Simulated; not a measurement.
# CH2BBrO: single points with varied inputs, part 2 of 2

Gaussian basis; the settings change from run to run. The steps go on from the part before.

## 6. r2SCANh/def2-mTZVPP

This run has D3(BJ) dispersion.

The input, in.yaml:

```yaml
crystal:
  periodic: [false, false, false]
  atoms:
    - {symbol: O, position_ang: [1.082121, -1.386090, 0.314079]}
    - {symbol: C, position_ang: [0.758339, -0.358502, -0.237535]}
    - {symbol: B, position_ang: [-0.504180, 0.394360, 0.336479]}
    - {symbol: Br, position_ang: [-2.059617, 0.428827, -0.739926]}
    - {symbol: H, position_ang: [1.304455, -0.012180, -1.143727]}
    - {symbol: H, position_ang: [-0.539017, 0.869585, 1.424431]}
basis:
  gaussian: {orbitals: def2-mTZVPP}
hamiltonian: {xc: {name: r2SCANh}, dispersion: d3bj}
output: {forces: true}
```

Run with:

```sh
dft run in.yaml --threads 2 --pin off --events-out ev --progress --plain --max-ram 4352MiB
```

What it wrote (excerpt; [...] marks lines left out):

```text
Warning: the engine holds no damping parameters fitted to this dispersion correction and functional, so the run takes those fitted to r2scanh beside the three-body term, which d3bj leaves out (hamiltonian.dispersion, under Limitations)
Functional definition: r2SCANh
  name "r2SCANh"
  cite "Bursch, Neugebauer, Ehlert & Grimme, J. Chem. Phys. 156, 134105 (2022) doi:10.1063/5.0086040"
  cite "Furness, Kaplan, Ning, Perdew & Sun, J. Phys. Chem. Lett. 11, 8208 (2020) doi:10.1021/acs.jpclett.0c02405"
  cite "Furness, Kaplan, Ning, Perdew & Sun, J. Phys. Chem. Lett. 11, 9248 (2020) doi:10.1021/acs.jpclett.0c03077"
  parent r2scan
[...]
983 factors; integrals over basis functions are off by at most 8.4e-4 eV
[...]
mean field -73837.44779243 eV, -2713.4761575520 hartree, gradient 2.7e-5 eV, S^2 0.000000; 0 other end points of the search recorded, 0 dependent functions left out
[...]
reference -73837.44780135 eV, -2713.4761578799 hartree; 28, 28 occupied and 80, 80 virtual orbitals, 983 factors
Total energy: -73837.48054279 eV, -2713.4773611056 hartree
Atom 0 at     1.082121    -1.386090     0.314079 Å, force     0.055663    -0.279704     0.176353 eV/Å
Atom 1 at     0.758339    -0.358502    -0.237535 Å, force    -0.093524     0.341424    -0.190073 eV/Å
Atom 2 at    -0.504180     0.394360     0.336479 Å, force     0.114085     0.000460     0.141876 eV/Å
Atom 3 at    -2.059617     0.428827    -0.739926 Å, force    -0.088277    -0.004899    -0.062233 eV/Å
Atom 4 at     1.304455    -0.012180    -1.143727 Å, force     0.013225    -0.018794    -0.006655 eV/Å
Atom 5 at    -0.539017     0.869585     1.424431 Å, force    -0.001172    -0.038486    -0.059268 eV/Å
Dipole moment:    -0.063166     0.396979    -0.145681 e Å
```

It took 12 s on 2 threads of AMD EPYC, shared host; peak memory 0.34 GiB.

Largest force 0.402 eV/Å, dipole 2.05 D.

## 7. revPBE/def2-TZVP

Options: charge +1, multiplicity 2, atoms shaken by 0.03 Å, a grid of angular degree 23, finite nuclei, a point charge of -1.00 e beside it.

The input, in.yaml:

```yaml
crystal:
  periodic: [false, false, false]
  atoms:
    - {symbol: O, position_ang: [1.081920, -1.369842, 0.278261]}
    - {symbol: C, position_ang: [0.744712, -0.329692, -0.239053]}
    - {symbol: B, position_ang: [-0.493332, 0.399085, 0.363616]}
    - {symbol: Br, position_ang: [-2.055165, 0.422606, -0.748667]}
    - {symbol: H, position_ang: [1.308682, -0.056190, -1.200952]}
    - {symbol: H, position_ang: [-0.436736, 0.867028, 1.442889]}
basis:
  gaussian: {orbitals: def2-TZVP, final_grid: {core_spheres: 8, valence_spheres: 7, degree: 23}, nuclear_model: gaussian, point_charges: [{charge: -1.00, position_ang: [4.246, 0.836, 0.153]}]}
total_charge: 1
magnetization: {spin_polarized: true, initial_magnetization: 1}
hamiltonian: {xc: {name: revPBE}}
output: {forces: true}
```

The command is unchanged.

What it wrote (excerpt; [...] marks lines left out):

```text
Functional definition: revPBE
  name "revPBE"
  cite "Zhang & Yang, Phys. Rev. Lett. 80, 890 (1998) doi:10.1103/PhysRevLett.80.890"
  cite "Perdew, Burke & Ernzerhof, Phys. Rev. Lett. 77, 3865 (1996) doi:10.1103/PhysRevLett.77.3865"
[...]
964 factors; their error is unknown
[...]
mean field -73827.11427224 eV, -2713.0964076894 hartree, gradient 4.9e-5 eV, S^2 0.753737; 2 other end points of the search recorded, 0 dependent functions left out
[...]
reference -73827.11431528 eV, -2713.0964092711 hartree; 28, 27 occupied and 125, 126 virtual orbitals, 964 factors
Total energy: -73827.11431528 eV, -2713.0964092711 hartree
Atom 0 at     1.081920    -1.369842     0.278261 Å, force    -0.102717     0.380308    -0.052713 eV/Å
Atom 1 at     0.744712    -0.329692    -0.239053 Å, force     2.324205    -1.727884    -0.954958 eV/Å
Atom 2 at    -0.493332     0.399085     0.363616 Å, force    -2.164830     1.056221    -0.361966 eV/Å
Atom 3 at    -2.055165     0.422606    -0.748667 Å, force     0.827407    -0.057762     0.599068 eV/Å
Atom 4 at     1.308682    -0.056190    -1.200952 Å, force    -0.126067     0.427853     0.598299 eV/Å
Atom 5 at    -0.436736     0.867028     1.442889 Å, force     0.104358     0.151868     0.323400 eV/Å
Dipole moment:     1.212780     0.028512     0.091815 e Å
```

Run time: 12 s. Hardware: 2 threads of AMD EPYC, shared host; peak memory 0.34 GiB.

Largest force 3.050 eV/Å, ⟨S²⟩ 0.754.

## 8. rPW86-PBE/aug-pcseg-2

This run has atoms shaken by 0.15 Å, a grid of angular degree 11, finite nuclei.

The input, in.yaml:

```yaml
crystal:
  periodic: [false, false, false]
  atoms:
    - {symbol: O, position_ang: [0.927662, -1.427345, 0.544098]}
    - {symbol: C, position_ang: [0.852267, -0.233307, -0.495685]}
    - {symbol: B, position_ang: [-0.610978, 0.469943, 0.183790]}
    - {symbol: Br, position_ang: [-2.330869, 0.377710, -0.922499]}
    - {symbol: H, position_ang: [1.270101, 0.064584, -1.080128]}
    - {symbol: H, position_ang: [-0.506445, 1.038083, 1.297207]}
basis:
  gaussian: {orbitals: aug-pcseg-2, final_grid: {core_spheres: 5, valence_spheres: 4, degree: 11}, nuclear_model: gaussian}
hamiltonian: {xc: {name: rPW86-PBE}}
output: {forces: true}
```

Same command.

What it wrote (excerpt; [...] marks lines left out):

```text
Functional definition: rPW86-PBE
  name "rPW86-PBE"
  cite "Murray, Lee & Langreth, J. Chem. Theory Comput. 5, 2754 (2009) doi:10.1021/ct900365q"
  cite "Perdew, Burke & Ernzerhof, Phys. Rev. Lett. 77, 3865 (1996) doi:10.1103/PhysRevLett.77.3865"
  parent pbe
[...]
1141 factors; their error is unknown
[...]
mean field -73865.91286721 eV, -2714.5222297559 hartree, gradient 3.1e-5 eV, S^2 0.000000; 0 other end points of the search recorded, 0 dependent functions left out
[...]
reference -73865.91302978 eV, -2714.5222357302 hartree; 28, 28 occupied and 215, 215 virtual orbitals, 1141 factors
Total energy: -73865.91302978 eV, -2714.5222357302 hartree
Atom 0 at     0.927662    -1.427345     0.544098 Å, force     0.194566     5.975685    -5.927799 eV/Å
Atom 1 at     0.852267    -0.233307    -0.495685 Å, force   -19.554665   -13.848202    28.478579 eV/Å
Atom 2 at    -0.610978     0.469943     0.183790 Å, force     1.959915    -0.724104    -0.964388 eV/Å
Atom 3 at    -2.330869     0.377710    -0.922499 Å, force     1.422478    -0.004471     1.014882 eV/Å
Atom 4 at     1.270101     0.064584    -1.080128 Å, force    16.407255     9.298208   -21.319277 eV/Å
Atom 5 at    -0.506445     1.038083     1.297207 Å, force    -0.429549    -0.697117    -1.281997 eV/Å
Dipole moment:     0.099199     0.428627    -0.291848 e Å
```

Wall time 12 s (2 threads of AMD EPYC, shared host); peak memory 0.34 GiB.

Largest force 37.218 eV/Å, dipole 2.54 D.

## 9. revPBE0/def2-TZVPP

Set apart from the defaults: density fitting with def2-universal-jkfit, a point charge of 2.00 e beside it.

The input, in.yaml:

```yaml
crystal:
  periodic: [false, false, false]
  atoms:
    - {symbol: O, position_ang: [1.082121, -1.386090, 0.314079]}
    - {symbol: C, position_ang: [0.758339, -0.358502, -0.237535]}
    - {symbol: B, position_ang: [-0.504180, 0.394360, 0.336479]}
    - {symbol: Br, position_ang: [-2.059617, 0.428827, -0.739926]}
    - {symbol: H, position_ang: [1.304455, -0.012180, -1.143727]}
    - {symbol: H, position_ang: [-0.539017, 0.869585, 1.424431]}
basis:
  gaussian: {orbitals: def2-TZVPP, fitting: {mean_field: def2-universal-jkfit}, point_charges: [{charge: 2.00, position_ang: [5.605, -0.802, -0.092]}]}
hamiltonian: {xc: {name: revPBE0}}
```

The command is unchanged.

What it wrote (excerpt; [...] marks lines left out):

```text
Functional definition: revPBE0
  name "revPBE0"
  cite "Zhang & Yang, Phys. Rev. Lett. 80, 890 (1998) doi:10.1103/PhysRevLett.80.890"
  cite "Adamo & Barone, J. Chem. Phys. 110, 6158 (1999) doi:10.1063/1.478522"
  cite "Perdew, Burke & Ernzerhof, Phys. Rev. Lett. 77, 3865 (1996) doi:10.1103/PhysRevLett.77.3865"
[...]
529 factors; integrals over basis functions are off by at most 9.7e-1 eV
[...]
mean field -73834.29909599 eV, -2713.3604450922 hartree, gradient 2.9e-5 eV, S^2 0.000000; 0 other end points of the search recorded, 0 dependent functions left out
reference -73834.29912930 eV, -2713.3604463162 hartree; 28, 28 occupied and 141, 141 virtual orbitals, 529 factors
Total energy: -73834.29912930 eV, -2713.3604463162 hartree
```

Run time: 6.5 s. Hardware: 2 threads of AMD EPYC, shared host; peak memory 0.34 GiB.

## 10. B3LYP/def2-SVPD

Options: coordinates scaled by 0.92.

The input, in.yaml:

```yaml
crystal:
  periodic: [false, false, false]
  atoms:
    - {symbol: O, position_ang: [0.995552, -1.275203, 0.288952]}
    - {symbol: C, position_ang: [0.697672, -0.329822, -0.218532]}
    - {symbol: B, position_ang: [-0.463846, 0.362811, 0.309560]}
    - {symbol: Br, position_ang: [-1.894848, 0.394521, -0.680732]}
    - {symbol: H, position_ang: [1.200098, -0.011205, -1.052229]}
    - {symbol: H, position_ang: [-0.495896, 0.800018, 1.310476]}
basis:
  gaussian: {orbitals: def2-SVPD}
hamiltonian: {xc: {name: B3LYP}}
output: {forces: true}
```

Launched as before.

What it wrote (excerpt; [...] marks lines left out):

```text
Functional definition: B3LYP
  name "B3LYP"
  cite "Stephens, Devlin, Chabalowski & Frisch, J. Phys. Chem. 98, 11623 (1994) doi:10.1021/j100096a001"
  cite "Becke, Phys. Rev. A 38, 3098 (1988) doi:10.1103/PhysRevA.38.3098"
  cite "Lee, Yang & Parr, Phys. Rev. B 37, 785 (1988) doi:10.1103/PhysRevB.37.785"
  cite "Vosko, Wilk & Nusair, Can. J. Phys. 58, 1200 (1980) doi:10.1139/p80-159"
[...]
1174 factors; integrals over basis functions are off by at most 7.7e-4 eV
[...]
mean field -73827.27212036 eV, -2713.1022085008 hartree, gradient 2.0e-5 eV, S^2 0.000000; 0 other end points of the search recorded, 0 dependent functions left out
[...]
reference -73827.27237735 eV, -2713.1022179450 hartree; 28, 28 occupied and 92, 92 virtual orbitals, 1174 factors
Total energy: -73827.27237735 eV, -2713.1022179450 hartree
Atom 0 at     0.995552    -1.275203     0.288952 Å, force     3.549218   -11.323099     5.986103 eV/Å
Atom 1 at     0.697672    -0.329822    -0.218532 Å, force    -1.532795     7.625118    -3.972228 eV/Å
Atom 2 at    -0.463846     0.362811     0.309560 Å, force     0.147312     0.907407     1.181743 eV/Å
Atom 3 at    -1.894848     0.394521    -0.680732 Å, force    -4.174440     0.135325    -2.755941 eV/Å
Atom 4 at     1.200098    -0.011205    -1.052229 Å, force     1.990242     1.372139    -3.478622 eV/Å
Atom 5 at    -0.495896     0.800018     1.310476 Å, force     0.020463     1.283110     3.038945 eV/Å
Dipole moment:    -0.124953     0.364499    -0.158387 e Å
```

Wall time 8.5 s (2 threads of AMD EPYC, shared host); peak memory 0.34 GiB.

Largest force 13.291 eV/Å, dipole 2.00 D.

## 11. All runs side by side

```tsv
level	charge	multiplicity	geometry	functions	energy (eV)	time
SVWN5/def2-mTZVP	0	1	shaken	104	-73710.294	2.4 s
PBE0-DH/def2-TZVPP	0	1	shaken	169	-73824.274	37 s
PBE0/aug-cc-pVTZ	1	2	relaxed	243	-73819.428	43 s
wB97M-V/cc-pVTZ	0	1	scaled	161	-73836.016	31 s
r2SCANh/def2-mTZVPP	0	1	relaxed	108	-73837.481	12 s
revPBE/def2-TZVP	1	2	shaken, point charge	153	-73827.114	12 s
rPW86-PBE/aug-pcseg-2	0	1	shaken	243	-73865.913	12 s
revPBE0/def2-TZVPP	0	1	relaxed, point charge	169	-73834.299	6.5 s
B3LYP/def2-SVPD	0	1	scaled	120	-73827.272	8.5 s
```

## 12. Summary of results

This closing draws on all 2 parts.

```
quantity                    value
    runs                        9
quickest  SVWN5/def2-mTZVP, 2.4 s
 slowest   PBE0/aug-cc-pVTZ, 43 s
```

**Reading.** The runs differ in state or geometry as well as level, so their energies can't be set against each other. Run time spans a factor of 18, from SVWN5/def2-mTZVP to PBE0/aug-cc-pVTZ. The jobs differ in tasks and options as well as level. 
